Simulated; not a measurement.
# TiSe: a trial structure relaxed, part 2 of 2

Aim: relax TiSe from this start, structure reported for this formula (Pnma, No. 62), and see where it ends.

DFT r2SCAN, scalar-relativistic, plane waves, PAW. Earlier steps stand in the parts before.

## (4) Changing settings: dr2_threshold 1.0e-09

File input.yaml:

```yaml
crystal:
  lattice:
    - [6.4448173666, 0.0, 0.0]
    - [0.0, 3.4946828072, 0.0]
    - [0.0, 0.0, 6.2371453976]
  atoms:
    - { symbol: Ti, position: [0.0060306466, 0.25, 0.807746864], spin: 0.16 }
    - { symbol: Ti, position: [0.4939693534, 0.75, 0.307746864], spin: 0.16 }
    - { symbol: Ti, position: [0.5060306466, 0.25, 0.692253136], spin: 0.16 }
    - { symbol: Ti, position: [0.9939693534, 0.75, 0.192253136], spin: 0.16 }
    - { symbol: Se, position: [0.2165876836, 0.25, 0.4169959839] }
    - { symbol: Se, position: [0.2834123164, 0.75, 0.9169959839] }
    - { symbol: Se, position: [0.7165876836, 0.25, 0.0830040161] }
    - { symbol: Se, position: [0.7834123164, 0.75, 0.5830040161] }
basis:
  ecutwfc: 500
kpoints:
  mp_grid: { grid: [6, 10, 6] }
hamiltonian:
  xc: r2scan
scf:
  occupations: { method: gaussian, width: 0.1 }
  convergence: { dr2_threshold: 1.0e-09 }
output:
  forces: true
  eigenvalues: true
  stress: true
magnetization:
  spin_polarized: true
```

Started as:

```
dft run input.yaml --threads 4 --pin off --max-ram 8192MiB --backend cpu --events-out ev --progress --plain --runs-dir out
```

Output (excerpt; [...] marks lines left out):

```text
Warning: output.stress: scf.convergence.dr2_threshold = 1e-9 eV is looser than the 8e-10 eV advised for a printed stress (1e-10 eV for each atom of the cell: 8). What an SCF threshold leaves in a stress goes as its square root, and in the free energy as the threshold itself, and one [...]
Warning: RAYON_NUM_THREADS=4 ignored (pool sized by the plan → 4); use --threads N
[...]
Pseudopotentials: kind: paw
Pseudopotential: Ti, paw, valence charge 12, recommended cutoff 500 eV (meta_gga), Ti.paw
Pseudopotential: Se, paw, valence charge 16, recommended cutoff 500 eV (meta_gga), Se.paw
Functional definition: r2SCAN
[...]
Crystal: 8 atoms, lattice volume = 140.477 Å³
Basis set: ecut = 500 eV, 3557 PW (Γ), exchange–correlation on 192×108×192 points (64 copies of the dense FFT grid, shifted against one another)
Bands: 68, of which v1, the nominal top of the filled ones, is band 56 counted from 1 (55 counted from 0)
Symmetry: 8 space group operations
Space group: Pnma (ITA 62), of the structure as read, at distance tolerance 5.2e-5 Å
[...]
SCF converged after 21 iterations
Magnetization: 0.7513 μB (56.3757 up, 55.6243 down)
Absolute magnetization: 1.0394 μB (∫|ρ↑−ρ↓|, with the PAW one-centre terms)
Spin contamination: 0.1012 ħ² per cell (⟨S²⟩ above its minimum at these occupations)
[...]
Free energy (F): -31940.182799 eV
[...]
E sigma→0 (E₀):  -31940.174665 eV
Entropy (-TS):   -0.016268 eV (-2.033 meV/atom)
Fermi energy:    14.001638 eV
[...]
--- Forces (eV/Å), atoms counted from 1 ---
  atom   1  Ti    -0.00425445    -0.00000000    -0.00043661
  atom   2  Ti     0.00425445     0.00000000    -0.00043661
  atom   3  Ti    -0.00425445    -0.00000000     0.00043661
  atom   4  Ti     0.00425445     0.00000000     0.00043661
  atom   5  Se    -0.00355763     0.00000000     0.00133761
  atom   6  Se     0.00355763     0.00000000     0.00133761
  atom   7  Se    -0.00355763     0.00000000    -0.00133761
  atom   8  Se     0.00355763    -0.00000000    -0.00133761
[...]
--- Stress (GPa, compression-positive) ---
        0.030614       0.000000       0.000000
        0.000000       0.034543      -0.000000
        0.000000      -0.000000       0.028018
  P = ⅓ Tr σ = 0.0311 GPa (0.311 kbar)
--- Band table (eV; the first three rows and the last of 192) ---
[...]
```

Run time: 2.5 min. Hardware: 4 threads of Arm Neoverse V1, shared host; peak memory 1.9 GiB.

```tsv
run	ending	energy change	pressure (GPa)	gap (eV)	abs. moment (μB)	force (eV/Å)	cycles	time
step 3	converged	0	0.0	0.00	1.04	0.00	-	8.2 min
variant	converged	0.0 meV/atom	0.0	0.00	1.04	0.00	21	2.5 min
```

With the changed convergence setting the energy agrees within 0.5 meV/atom.

## (5) Results

The summary covers parts 1 to 2.

Formation energies count from the elements, computed with the same settings in runs not shown here.

```
                          quantity                                                                      value
                              cell  a = 6.445 Å, b = 3.495 Å, c = 6.237 Å, α = 90.00°, β = 90.00°, γ = 90.00°
                       space group                                                              Pnma (No. 62)
                            volume                                                              17.56 Å³/atom
                   gap on the mesh                                                               none (metal)
formation energy from the elements                                                             -1.274 eV/atom
                    largest moment                                                                    0.15 μB
```

**Reading.** The space group stayed Pnma, and from the first guess the volume stayed at 17.56 Å³/atom. With -1.27 eV/atom it lies under the elements, which doesn't yet make it stable against other compounds of them. The magnetic state reached may not be the lowest one. 
